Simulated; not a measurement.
# TaBiO4: a trial structure relaxed

Aim: relax a trial structure of TaBiO4 and see where it ends.

The COD cell was measured well above room temperature, so it is larger than a cold one.

Method: DFT PBE, scalar-relativistic, plane waves, PAW.

## Step 1: The starting structure

It takes space group Cmcm (No. 63, orthorhombic). Conventional cell: a = 3.925 Å, b = 15.062 Å, c = 5.635 Å, α = 90.00°, β = 90.00°, γ = 90.00°. Around Ta (site symmetry m2m) lie 6 O at 1.87 to 2.01 Å. Bi (site symmetry m2m) is surrounded by 6 O at 2.46 to 2.52 Å. Around O (site symmetry 2/m) lie 2 Ta at 1.87 Å. O (site symmetry m2m) has 2 Ta at 2.01 Å as nearest neighbours. O (site symmetry m) is surrounded by 1 Ta at 1.95 Å and 3 Bi at 2.46 to 2.52 Å.

Coordinates:

```xyz
12
Lattice="1.9623 -7.5312 0.0000 1.9623 7.5312 0.0000 0.0000 0.0000 5.6348" Properties=species:S:1:pos:R:3 pbc="T T T"
Ta    1.9623   -6.2976    1.4087
Ta    1.9623    6.2976    4.2261
Bi    1.9623   -2.7368    1.4087
Bi    1.9623    2.7368    4.2261
O     0.0000    0.0000    0.0000
O     0.0000    0.0000    2.8174
O     1.9623    1.6644    1.4087
O     1.9623   -1.6644    4.2261
O     1.9623   -4.8757    2.7442
O     1.9623    4.8757    5.5616
O     1.9623    4.8757    2.8907
O     1.9623   -4.8757    0.0733
```

The start is a polymorph listed in a database, not an invented cell.

## Step 2: Probe: one point on a coarse mesh

input.yaml

```yaml
crystal:
  lattice:
    - [1.96228004, -7.53121996, 0.0]
    - [1.96228004, 7.53121996, 0.0]
    - [0.0, 0.0, 5.63484001]
  atoms:
    - { symbol: Ta, position: [0.9181, 0.0819, 0.25] }
    - { symbol: Ta, position: [0.0819, 0.9181, 0.75] }
    - { symbol: Bi, position: [0.68169999, 0.31830001, 0.25] }
    - { symbol: Bi, position: [0.31830001, 0.68169999, 0.75] }
    - { symbol: O, position: [0.0, 0.0, 0.0] }
    - { symbol: O, position: [0.0, 0.0, 0.5] }
    - { symbol: O, position: [0.38950001, 0.61049999, 0.25] }
    - { symbol: O, position: [0.61049999, 0.38950001, 0.75] }
    - { symbol: O, position: [0.8237, 0.1763, 0.48699999] }
    - { symbol: O, position: [0.1763, 0.8237, 0.98699999] }
    - { symbol: O, position: [0.1763, 0.8237, 0.51300001] }
    - { symbol: O, position: [0.8237, 0.1763, 0.01300001] }
basis:
  ecutwfc: 420
kpoints:
  mp_grid: { grid: [4, 4, 4] }
hamiltonian:
  xc: pbe
scf:
  occupations: { method: gaussian, width: 0.1 }
  lower_state_search: "off"
output:
  forces: true
  stress: true
  eigenvalues: true
```

Launch:

```
$ dft run input.yaml --threads 1 --pin off --max-ram 2560MiB --backend cpu --events-out ev --progress --plain --runs-dir out
```

Output, cut to the lines that bear on the results:

```text
Warning: RAYON_NUM_THREADS=1 ignored (pool sized by the plan → 1); use --threads N
[...]
Pseudopotentials: kind: paw
Pseudopotential: Ta, paw, valence charge 13, recommended cutoff 420 eV (normal), Ta.paw
Pseudopotential: Bi, paw, valence charge 15, recommended cutoff 420 eV (normal), Bi.paw
Pseudopotential: O, paw, valence charge 6, recommended cutoff 420 eV (normal), O.paw
Functional definition: PBE
[...]
Crystal: 12 atoms, lattice volume = 166.547 Å³
Basis set: ecut = 420 eV, 3233 PW (Γ), exchange–correlation on 108×108×80 points (8 copies of the dense FFT grid, shifted against one another)
Bands: 64, of which v1, the nominal top of the filled ones, is band 52 counted from 1 (51 counted from 0)
[...]
E sigma→0 (E₀):  -49201.938447 eV
Fermi energy:    10.474438 eV
[...]
--- Forces (eV/Å), atoms counted from 1 ---
  atom   1  Ta     0.00000000     2.01336054     0.00000000
  atom   2  Ta     0.00000000    -2.01336054     0.00000000
  atom   3  Bi     0.00000000    -1.50780117     0.00000000
  atom   4  Bi     0.00000000     1.50780117     0.00000000
  atom   5  O      0.00000000    -0.00000000     0.00000000
  atom   6  O      0.00000000    -0.00000000     0.00000000
  atom   7  O      0.00000000    -1.61112213     0.00000000
  atom   8  O      0.00000000     1.61112213     0.00000000
[...]
--- Stress (GPa, compression-positive) ---
       -0.540236       0.000000       0.000000
        0.000000      14.291200       0.000000
        0.000000       0.000000      15.026484
  P = ⅓ Tr σ = 9.5925 GPa (95.925 kbar)
--- Band table (eV; the first three rows and the last of 21) ---
[...]
```

Run time: 14 s. Hardware: 1 thread of Intel Xeon Platinum 8375C at 2.90GHz (Ice Lake), shared host; peak memory 0.57 GiB.

From the probe: pressure 9.6 GPa, largest force 3.21 eV/Å, gap on this mesh 1.64 eV. A cheap, loose relaxation comes first.

[end of part 1 of 4]
